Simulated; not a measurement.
# C₄H₁₂N₂Si: one molecule under many settings

Aim: run C₄H₁₂N₂Si under a spread of inputs, and see what each costs and gives.

Method: the settings change from run to run; program: unnamed code, Gaussian basis.

## (1) The relaxed structure

The geometry comes from an earlier relaxation with PBE0-D4 in a triple-zeta def2 set; it is a stationary point, not always the lowest conformer.

SMILES `CN(C)[Si]N(C)C`, 19 atoms, charge 0, spin multiplicity 1.

Atoms are counted from 1 here; the program's logs count them from 0.

Bond lengths: C1–N2 1.446 Å, C1–H8 1.098 Å, C1–H9 1.098 Å, C1–H10 1.094 Å, N2–C3 1.443 Å, N2–Si4 1.730 Å, C3–H11 1.099 Å, C3–H12 1.089 Å, C3–H13 1.098 Å, Si4–N5 1.730 Å, N5–C6 1.443 Å, N5–C7 1.446 Å, C6–H14 1.099 Å, C6–H15 1.089 Å, C6–H16 1.098 Å, C7–H17 1.098 Å, C7–H18 1.094 Å, C7–H19 1.098 Å. Angles: N2–C1–H8 111.6°, N2–C1–H9 111.3°, N2–C1–H10 110.0°, H8–C1–H9 107.7°, H8–C1–H10 107.7°, H9–C1–H10 108.3°, C1–N2–C3 112.7°, C1–N2–Si4 116.9°, C3–N2–Si4 129.9°, N2–C3–H11 112.5°, N2–C3–H12 110.8°, N2–C3–H13 110.0°, H11–C3–H12 108.5°, H11–C3–H13 107.1°, H12–C3–H13 107.7°, N2–Si4–N5 104.5°, Si4–N5–C6 129.9°, Si4–N5–C7 116.9° and more.

Geometry (Å):

```xyz
19

C     2.7710   -0.2921   -0.3823
N     1.3273   -0.3391   -0.3188
C     0.8226   -1.6764   -0.1241
Si    0.4792    1.1280   -0.6663
N    -1.0984    0.8853    0.0005
C    -1.5218    0.0477    1.0961
C    -2.1524    1.7518   -0.4780
H     3.2275   -0.5582    0.5799
H     3.1597   -0.9851   -1.1400
H     3.1016    0.7183   -0.6393
H     1.0256   -2.0600    0.8854
H    -0.2516   -1.7143   -0.2979
H     1.3005   -2.3647   -0.8333
H    -2.2232   -0.7367    0.7795
H    -0.6662   -0.4270    1.5739
H    -2.0351    0.6530    1.8545
H    -2.9661    1.1806   -0.9436
H    -1.7576    2.4414   -1.2295
H    -2.5844    2.3435    0.3397
```

## (2) PBE-QIDH/x2c-TZVPPall

This run has charge -1, multiplicity 2, high accuracy.

Input file in.yaml:

```yaml
crystal:
  periodic: [false, false, false]
  atoms:
    - {symbol: C, position_ang: [2.771011, -0.292067, -0.382329]}
    - {symbol: N, position_ang: [1.327259, -0.339148, -0.318803]}
    - {symbol: C, position_ang: [0.822639, -1.676420, -0.124126]}
    - {symbol: Si, position_ang: [0.479190, 1.128000, -0.666267]}
    - {symbol: N, position_ang: [-1.098441, 0.885257, 0.000548]}
    - {symbol: C, position_ang: [-1.521783, 0.047734, 1.096075]}
    - {symbol: C, position_ang: [-2.152362, 1.751802, -0.478013]}
    - {symbol: H, position_ang: [3.227504, -0.558208, 0.579917]}
    - {symbol: H, position_ang: [3.159724, -0.985142, -1.139961]}
    - {symbol: H, position_ang: [3.101636, 0.718262, -0.639325]}
    - {symbol: H, position_ang: [1.025600, -2.060008, 0.885426]}
    - {symbol: H, position_ang: [-0.251650, -1.714282, -0.297857]}
    - {symbol: H, position_ang: [1.300538, -2.364671, -0.833282]}
    - {symbol: H, position_ang: [-2.223162, -0.736714, 0.779467]}
    - {symbol: H, position_ang: [-0.666229, -0.427050, 1.573910]}
    - {symbol: H, position_ang: [-2.035057, 0.653038, 1.854454]}
    - {symbol: H, position_ang: [-2.966068, 1.180592, -0.943563]}
    - {symbol: H, position_ang: [-1.757650, 2.441434, -1.229501]}
    - {symbol: H, position_ang: [-2.584400, 2.343492, 0.339730]}
basis:
  gaussian: {orbitals: x2c-TZVPPall}
total_charge: -1
magnetization: {spin_polarized: true, initial_magnetization: 1}
hamiltonian: {xc: {name: PBE-QIDH}}
accuracy: high
```

Run with:

```sh
dft run in.yaml --threads 2 --pin off --events-out ev --progress --plain --max-ram 32768MiB --backend cuda --devices 0, --max-vram 18GiB
```

The program printed:

```text
Functional definition: PBE-QIDH
  name "PBE-QIDH"
  cite "Brémond, Sancho-García, Pérez-Jiménez & Adamo, J. Chem. Phys. 141, 031101 (2014) doi:10.1063/1.4890314"
  cite "Perdew, Burke & Ernzerhof, Phys. Rev. Lett. 77, 3865 (1996) doi:10.1103/PhysRevLett.77.3865"
  parameter a = 3^(-1/3)
  parameter c = 1/3
  exchange = (1 - a)*pbe_x + a*exact_x
  correlation = (1 - c)*pbe_c + c*(mp2_os + mp2_ss)
7324 factors; integrals over basis functions are off by at most 1.7e-7 eV
mean field evaluation 1: about -15190.5133 eV, gradient 2.7e1 eV
mean field evaluation 2: about -15190.7998 eV, gradient 2.7e1 eV
mean field evaluation 4: about -15194.7031 eV, gradient 4.8e0 eV
mean field evaluation 8: about -15194.8398 eV, gradient 4.5e-1 eV
mean field evaluation 16: about -15194.8497 eV, gradient 8.9e-3 eV
mean field evaluation 32: about -15194.8497 eV, gradient 1.1e-6 eV
mean field -15194.84969713 eV, -558.4004269305 hartree, gradient 5.7e-8 eV, S^2 0.771060; 0 other end points of the search recorded, 0 dependent functions left out
11 core orbitals not correlated: weight in the atoms' cores, before any rotation towards them, 1.000 or more for the frozen orbitals, at most 0.000 for the correlated occupied ones
reference -15194.84969873 eV, -558.4004269894 hartree; 22, 21 occupied and 363, 364 virtual orbitals, 7324 factors
second order -38.32126886 eV of doubles, -0.00000000 eV of singles
Total energy: -15207.62345502 eV, -558.8698538746 hartree
Relativity: scalar
```

It took 20 s on 1 × H100 (card shared with other runs) with 2 threads of AMD EPYC 7R13, shared host; peak host memory 4.9 GiB.

⟨S²⟩ 0.771.

## (3) PBE/6-31G

Options: D4 dispersion, the search for lower states set to light.

in.yaml, as its differences from that of step 2:

```diff
@@ -23,6 +23,5 @@
 basis:
-  gaussian: {orbitals: x2c-TZVPPall}
-total_charge: -1
-magnetization: {spin_polarized: true, initial_magnetization: 1}
-hamiltonian: {xc: {name: PBE-QIDH}}
-accuracy: high
+  gaussian: {orbitals: 6-31G}
+hamiltonian: {xc: {name: PBE}, dispersion: d4}
+scf: {lower_state_search: light}
+output: {forces: true}
```

Run with:

```sh
dft run in.yaml --threads 2 --pin off --events-out ev --progress --plain --max-ram 32768MiB --backend cpu
```

The program printed:

```text
Functional definition: PBE
  name "PBE"
  cite "Perdew, Burke & Ernzerhof, Phys. Rev. Lett. 77, 3865 (1996) doi:10.1103/PhysRevLett.77.3865"
  parent pbe
  parameter kappa = 0.804
  parameter beta = 0.06672455060314922
  exchange = pbe_x(kappa = kappa, mu = beta*pi^2/3)
  correlation = pbe_c(beta = beta)
1296 factors; integrals over basis functions are off by at most 1.8e-4 eV
mean field evaluation 1: about -15166.9778 eV, gradient 8.5e1 eV
mean field evaluation 2: about -15116.5579 eV, gradient 1.6e2 eV
mean field evaluation 4: about -15184.1654 eV, gradient 1.1e1 eV
mean field evaluation 8: about -15184.3894 eV, gradient 4.7e-1 eV
mean field evaluation 16: about -15184.3902 eV, gradient 1.8e-5 eV
mean field -15184.39020813 eV, -558.0160477996 hartree, gradient 1.8e-5 eV, S^2 0.000000; 0 other end points of the search recorded, 0 dependent functions left out
the calculation of the forces begins
reference -15184.39023920 eV, -558.0160489412 hartree; 32, 32 occupied and 59, 59 virtual orbitals, 1296 factors
Total energy: -15184.87979454 eV, -558.0340397683 hartree
Atom 0 at     2.771011    -0.292067    -0.382329 Å, force     0.510863     0.067523    -0.020805 eV/Å
Atom 1 at     1.327259    -0.339148    -0.318803 Å, force     0.424632    -0.925132     0.302030 eV/Å
Atom 2 at     0.822639    -1.676420    -0.124126 Å, force    -0.234966    -0.360918     0.108897 eV/Å
Atom 3 at     0.479190     1.128000    -0.666267 Å, force     0.828605     1.942089    -1.152050 eV/Å
Atom 4 at    -1.098441     0.885257     0.000548 Å, force    -0.938128    -0.278454     0.411991 eV/Å
Atom 5 at    -1.521783     0.047734     1.096075 Å, force    -0.057460    -0.324602     0.297719 eV/Å
Atom 6 at    -2.152362     1.751802    -0.478013 Å, force    -0.345200     0.320793    -0.209613 eV/Å
Atom 7 at     3.227504    -0.558208     0.579917 Å, force     0.166553    -0.093643     0.323656 eV/Å
Atom 8 at     3.159724    -0.985142    -1.139961 Å, force     0.143261    -0.242749    -0.255040 eV/Å
Atom 9 at     3.101636     0.718262    -0.639325 Å, force     0.128683     0.315613    -0.086642 eV/Å
Atom 10 at     1.025600    -2.060008     0.885426 Å, force     0.058116    -0.156471     0.340915 eV/Å
Atom 11 at    -0.251650    -1.714282    -0.297857 Å, force    -0.363471    -0.030941    -0.061437 eV/Å
Atom 12 at     1.300538    -2.364671    -0.833282 Å, force     0.167948    -0.252307    -0.250558 eV/Å
Atom 13 at    -2.223162    -0.736714     0.779467 Å, force    -0.243845    -0.278859    -0.082575 eV/Å
Atom 14 at    -0.666229    -0.427050     1.573910 Å, force     0.280173    -0.164037     0.177077 eV/Å
Atom 15 at    -2.035057     0.653038     1.854454 Å, force    -0.185754     0.210537     0.275307 eV/Å
Atom 16 at    -2.966068     1.180592    -0.943563 Å, force    -0.285922    -0.186142    -0.157678 eV/Å
Atom 17 at    -1.757650     2.441434    -1.229501 Å, force     0.106043     0.234500    -0.239698 eV/Å
Atom 18 at    -2.584400     2.343492     0.339730 Å, force    -0.160130     0.203201     0.278503 eV/Å
Dipole moment:    -0.174108    -0.408083     0.242074 e Å
```

Run time: 3.5 s. Hardware: 2 threads of AMD EPYC 7R13, shared host.

Largest force 2.405 eV/Å, dipole 2.43 D.

## (4) PBE/aug-pcseg-2

Set apart from the defaults: charge +1, multiplicity 2, D3(BJ) with three-body dispersion, the search for lower states set to light.

in.yaml, as its differences from that of step 3:

```diff
@@ -23,4 +23,6 @@
 basis:
-  gaussian: {orbitals: 6-31G}
-hamiltonian: {xc: {name: PBE}, dispersion: d4}
+  gaussian: {orbitals: aug-pcseg-2}
+total_charge: 1
+magnetization: {spin_polarized: true, initial_magnetization: 1}
+hamiltonian: {xc: {name: PBE}, dispersion: d3bjatm}
 scf: {lower_state_search: light}
```

Run with:

```sh
dft run in.yaml --threads 2 --pin off --events-out ev --progress --plain --max-ram 32768MiB --backend cuda --devices 0, --max-vram 18GiB
```

The program printed:

```text
Functional definition: PBE
  name "PBE"
  cite "Perdew, Burke & Ernzerhof, Phys. Rev. Lett. 77, 3865 (1996) doi:10.1103/PhysRevLett.77.3865"
  parent pbe
  parameter kappa = 0.804
  parameter beta = 0.06672455060314922
  exchange = pbe_x(kappa = kappa, mu = beta*pi^2/3)
  correlation = pbe_c(beta = beta)
2250 factors; their error is unknown
mean field evaluation 1: about -15136.9272 eV, gradient 1.0e2 eV
mean field evaluation 2: about -14878.4967 eV, gradient 2.3e2 eV
mean field evaluation 4: about -15173.7878 eV, gradient 4.6e1 eV
mean field evaluation 8: about -15183.7840 eV, gradient 3.7e-1 eV
mean field evaluation 16: about -15183.6847 eV, gradient 1.3e-2 eV
mean field -15183.68471000 eV, -557.9901212215 hartree, gradient 1.6e-5 eV, S^2 0.755331; 1 other end points of the search recorded, 0 dependent functions left out
the calculation of the forces begins
reference -15183.68478145 eV, -557.9901238471 hartree; 32, 31 occupied and 570, 571 virtual orbitals, 2250 factors
Total energy: -15184.17838801 eV, -558.0082635535 hartree
Atom 0 at     2.771011    -0.292067    -0.382329 Å, force     0.527077     0.328096    -0.268474 eV/Å
Atom 1 at     1.327259    -0.339148    -0.318803 Å, force     0.193046    -0.044462     0.546667 eV/Å
Atom 2 at     0.822639    -1.676420    -0.124126 Å, force    -0.446049    -0.438401    -0.549981 eV/Å
Atom 3 at     0.479190     1.128000    -0.666267 Å, force    -0.004488    -0.010654     0.006281 eV/Å
Atom 4 at    -1.098441     0.885257     0.000548 Å, force    -0.352454    -0.328936    -0.325014 eV/Å
Atom 5 at    -1.521783     0.047734     1.096075 Å, force     0.277882     0.044062     0.783861 eV/Å
Atom 6 at    -2.152362     1.751802    -0.478013 Å, force    -0.130881     0.600535    -0.282496 eV/Å
Atom 7 at     3.227504    -0.558208     0.579917 Å, force    -0.108136    -0.128676     0.185165 eV/Å
Atom 8 at     3.159724    -0.985142    -1.139961 Å, force     0.018417    -0.060508    -0.066277 eV/Å
Atom 9 at     3.101636     0.718262    -0.639325 Å, force     0.124339     0.143478    -0.038025 eV/Å
Atom 10 at     1.025600    -2.060008     0.885426 Å, force     0.155274     0.167557     0.178847 eV/Å
Atom 11 at    -0.251650    -1.714282    -0.297857 Å, force    -0.161536    -0.069354     0.003615 eV/Å
Atom 12 at     1.300538    -2.364671    -0.833282 Å, force     0.069534    -0.073902    -0.034706 eV/Å
Atom 13 at    -2.223162    -0.736714     0.779467 Å, force    -0.084200    -0.001019    -0.277565 eV/Å
Atom 14 at    -0.666229    -0.427050     1.573910 Å, force     0.083363    -0.113673     0.104930 eV/Å
Atom 15 at    -2.035057     0.653038     1.854454 Å, force    -0.082706     0.043031     0.052979 eV/Å
Atom 16 at    -2.966068     1.180592    -0.943563 Å, force    -0.050219    -0.242460     0.035025 eV/Å
Atom 17 at    -1.757650     2.441434    -1.229501 Å, force    -0.002446     0.142179    -0.131437 eV/Å
Atom 18 at    -2.584400     2.343492     0.339730 Å, force    -0.025817     0.043106     0.076605 eV/Å
Dipole moment:    -0.063360    -0.148443     0.088068 e Å
```

Run time: 19 s. Hardware: 1 × H100 (card shared with other runs) with 2 threads of AMD EPYC 7R13, shared host; peak host memory 1.3 GiB.

Largest force 0.833 eV/Å, ⟨S²⟩ 0.755.

## (5) SPW92/6-31G*

Options: unrestricted orbitals, the search for lower states set to light.

in.yaml, as its differences from that of step 4:

```diff
@@ -23,6 +23,5 @@
 basis:
-  gaussian: {orbitals: aug-pcseg-2}
-total_charge: 1
-magnetization: {spin_polarized: true, initial_magnetization: 1}
-hamiltonian: {xc: {name: PBE}, dispersion: d3bjatm}
+  gaussian: {orbitals: "6-31G*"}
+magnetization: {spin_polarized: true, initial_magnetization: 0}
+hamiltonian: {xc: {name: SPW92}}
 scf: {lower_state_search: light}
```

Run with:

```sh
dft run in.yaml --threads 2 --pin off --events-out ev --progress --plain --max-ram 32768MiB --backend cpu
```

The program printed:

```text
Functional definition: SPW92
  name "SPW92"
  cite "Dirac, Proc. Camb. Phil. Soc. 26, 376 (1930) doi:10.1017/S0305004100016108"
  cite "Slater, Phys. Rev. 81, 385 (1951) doi:10.1103/PhysRev.81.385"
  cite "Perdew & Wang, Phys. Rev. B 45, 13244 (1992) doi:10.1103/PhysRevB.45.13244"
  exchange = slater_x
  correlation = pw_c
1762 factors; their error is unknown
mean field evaluation 1: about -15084.5011 eV, gradient 6.5e1 eV
mean field evaluation 2: about -15026.9287 eV, gradient 1.2e2 eV
mean field evaluation 4: about -15103.7542 eV, gradient 8.8e0 eV
mean field evaluation 8: about -15104.0524 eV, gradient 1.1e-1 eV
mean field evaluation 16: about -15103.9216 eV, gradient 8.6e-4 eV
mean field -15103.92159604 eV, -555.0588808487 hartree, gradient 1.4e-5 eV, S^2 0.000000; 0 other end points of the search recorded, 0 dependent functions left out
the calculation of the forces begins
reference -15103.92162622 eV, -555.0588819579 hartree; 32, 32 occupied and 101, 101 virtual orbitals, 1762 factors
Total energy: -15103.92162622 eV, -555.0588819579 hartree
Atom 0 at     2.771011    -0.292067    -0.382329 Å, force    -0.606283    -0.040194     0.044457 eV/Å
Atom 1 at     1.327259    -0.339148    -0.318803 Å, force     0.159268    -0.390291     0.092521 eV/Å
Atom 2 at     0.822639    -1.676420    -0.124126 Å, force     0.227557     0.579333     0.003506 eV/Å
Atom 3 at     0.479190     1.128000    -0.666267 Å, force     0.187728     0.440050    -0.261076 eV/Å
Atom 4 at    -1.098441     0.885257     0.000548 Å, force    -0.369085    -0.101526     0.199287 eV/Å
Atom 5 at    -1.521783     0.047734     1.096075 Å, force     0.147642     0.299845    -0.525141 eV/Å
Atom 6 at    -2.152362     1.751802    -0.478013 Å, force     0.425341    -0.383835     0.207119 eV/Å
Atom 7 at     3.227504    -0.558208     0.579917 Å, force     0.185621    -0.111218     0.384250 eV/Å
Atom 8 at     3.159724    -0.985142    -1.139961 Å, force     0.146603    -0.302446    -0.308591 eV/Å
Atom 9 at     3.101636     0.718262    -0.639325 Å, force     0.117337     0.438990    -0.110483 eV/Å
Atom 10 at     1.025600    -2.060008     0.885426 Å, force     0.086239    -0.172481     0.411210 eV/Å
Atom 11 at    -0.251650    -1.714282    -0.297857 Å, force    -0.517406     0.025621    -0.062806 eV/Å
Atom 12 at     1.300538    -2.364671    -0.833282 Å, force     0.219200    -0.279300    -0.296803 eV/Å
Atom 13 at    -2.223162    -0.736714     0.779467 Å, force    -0.297401    -0.322444    -0.117517 eV/Å
Atom 14 at    -0.666229    -0.427050     1.573910 Å, force     0.429487    -0.231433     0.184871 eV/Å
Atom 15 at    -2.035057     0.653038     1.854454 Å, force    -0.224591     0.266618     0.304292 eV/Å
Atom 16 at    -2.966068     1.180592    -0.943563 Å, force    -0.330232    -0.227743    -0.183170 eV/Å
Atom 17 at    -1.757650     2.441434    -1.229501 Å, force     0.191199     0.284107    -0.318478 eV/Å
Atom 18 at    -2.584400     2.343492     0.339730 Å, force    -0.178223     0.228347     0.352551 eV/Å
Dipole moment:    -0.169441    -0.397141     0.235582 e Å
```

Run time: 3.4 s. Hardware: 2 threads of AMD EPYC 7R13, shared host.

Largest force 0.622 eV/Å, dipole 2.36 D, ⟨S²⟩ 0.000.

## (6) B2GP-PLYP/aug-cc-pVDZ

Set apart from the defaults: charge -1, multiplicity 2.

in.yaml, as its differences from that of step 5:

```diff
@@ -23,6 +23,6 @@
 basis:
-  gaussian: {orbitals: "6-31G*"}
-magnetization: {spin_polarized: true, initial_magnetization: 0}
-hamiltonian: {xc: {name: SPW92}}
-scf: {lower_state_search: light}
+  gaussian: {orbitals: aug-cc-pVDZ}
+total_charge: -1
+magnetization: {spin_polarized: true, initial_magnetization: 1}
+hamiltonian: {xc: {name: B2GP-PLYP}}
 output: {forces: true}
```

Run with:

```sh
dft run in.yaml --threads 2 --pin off --events-out ev --progress --plain --max-ram 32768MiB --backend cuda --devices 0, --max-vram 18GiB
```

The program printed:

```text
Functional definition: B2GP-PLYP
  name "B2GP-PLYP"
  cite "Karton, Tarnopolsky, Lamère, Schatz & Martin, J. Phys. Chem. A 112, 12868 (2008) doi:10.1021/jp801805p"
  cite "Becke, Phys. Rev. A 38, 3098 (1988) doi:10.1103/PhysRevA.38.3098"
  cite "Lee, Yang & Parr, Phys. Rev. B 37, 785 (1988) doi:10.1103/PhysRevB.37.785"
  parameter a = 0.65
  parameter c = 0.36
  exchange = (1 - a)*b88_x + a*exact_x
  correlation = (1 - c)*lyp_c + c*(mp2_os + mp2_ss)
2696 factors; integrals over basis functions are off by at most 6.9e-4 eV
mean field evaluation 1: about -15168.8656 eV, gradient 3.4e1 eV
mean field evaluation 2: about -15168.8777 eV, gradient 3.4e1 eV
mean field evaluation 4: about -15174.7352 eV, gradient 5.6e0 eV
mean field evaluation 8: about -15174.9334 eV, gradient 4.2e-1 eV
mean field evaluation 16: about -15174.9594 eV, gradient 2.8e-2 eV
mean field evaluation 32: about -15174.9598 eV, gradient 9.4e-4 eV
mean field evaluation 64: about -15175.0201 eV, gradient 7.4e-4 eV
mean field evaluation 96: about -15175.0131 eV, gradient 1.4e-2 eV
mean field evaluation 128: about -15174.9451 eV, gradient 2.3e-1 eV
mean field evaluation 160: about -15174.9598 eV, gradient 6.1e-3 eV
mean field -15175.02010425 eV, -557.6717028333 hartree, gradient 3.8e-7 eV, S^2 0.750071; 10 other end points of the search recorded, 0 dependent functions left out
11 core orbitals not correlated: weight in the atoms' cores, before any rotation towards them, 1.000 or more for the frozen orbitals, at most 0.000 for the correlated occupied ones
reference -15175.02021838 eV, -557.6717070274 hartree; 22, 21 occupied and 240, 241 virtual orbitals, 2696 factors
second order -33.79718191 eV of doubles, -0.00000000 eV of singles
the calculation of the forces begins
Total energy: -15187.18720387 eV, -558.1188354971 hartree
Atom 0 at     2.771011    -0.292067    -0.382329 Å, force     0.228309     0.016144    -0.002597 eV/Å
Atom 1 at     1.327259    -0.339148    -0.318803 Å, force     0.266652    -0.115185     0.050786 eV/Å
Atom 2 at     0.822639    -1.676420    -0.124126 Å, force    -0.155073    -0.272470     0.053478 eV/Å
Atom 3 at     0.479190     1.128000    -0.666267 Å, force     0.282559     0.662285    -0.392871 eV/Å
Atom 4 at    -1.098441     0.885257     0.000548 Å, force    -0.284184     0.074040    -0.026386 eV/Å
Atom 5 at    -1.521783     0.047734     1.096075 Å, force    -0.050904    -0.210422     0.232930 eV/Å
Atom 6 at    -2.152362     1.751802    -0.478013 Å, force    -0.164294     0.133926    -0.086464 eV/Å
Atom 7 at     3.227504    -0.558208     0.579917 Å, force     0.072085    -0.071143     0.158123 eV/Å
Atom 8 at     3.159724    -0.985142    -1.139961 Å, force     0.067173    -0.147802    -0.121267 eV/Å
Atom 9 at     3.101636     0.718262    -0.639325 Å, force     0.084085     0.166586    -0.040248 eV/Å
Atom 10 at     1.025600    -2.060008     0.885426 Å, force     0.038664    -0.065151     0.183509 eV/Å
Atom 11 at    -0.251650    -1.714282    -0.297857 Å, force    -0.179744    -0.039342    -0.033575 eV/Å
Atom 12 at     1.300538    -2.364671    -0.833282 Å, force     0.081461    -0.119654    -0.122047 eV/Å
Atom 13 at    -2.223162    -0.736714     0.779467 Å, force    -0.126248    -0.140191    -0.061609 eV/Å
Atom 14 at    -0.666229    -0.427050     1.573910 Å, force     0.126193    -0.085920     0.107866 eV/Å
Atom 15 at    -2.035057     0.653038     1.854454 Å, force    -0.088417     0.103323     0.131715 eV/Å
Atom 16 at    -2.966068     1.180592    -0.943563 Å, force    -0.146734    -0.103811    -0.054317 eV/Å
Atom 17 at    -1.757650     2.441434    -1.229501 Å, force     0.041839     0.128537    -0.134819 eV/Å
Atom 18 at    -2.584400     2.343492     0.339730 Å, force    -0.093423     0.086250     0.157791 eV/Å
Dipole moment:     0.351723     0.824424    -0.489247 e Å
```

It took 61 s on 1 × H100 (card shared with other runs) with 2 threads of AMD EPYC 7R13, shared host; peak host memory 2.2 GiB.

Largest force 0.820 eV/Å, ⟨S²⟩ 0.750.

[end of part 1 of 2]
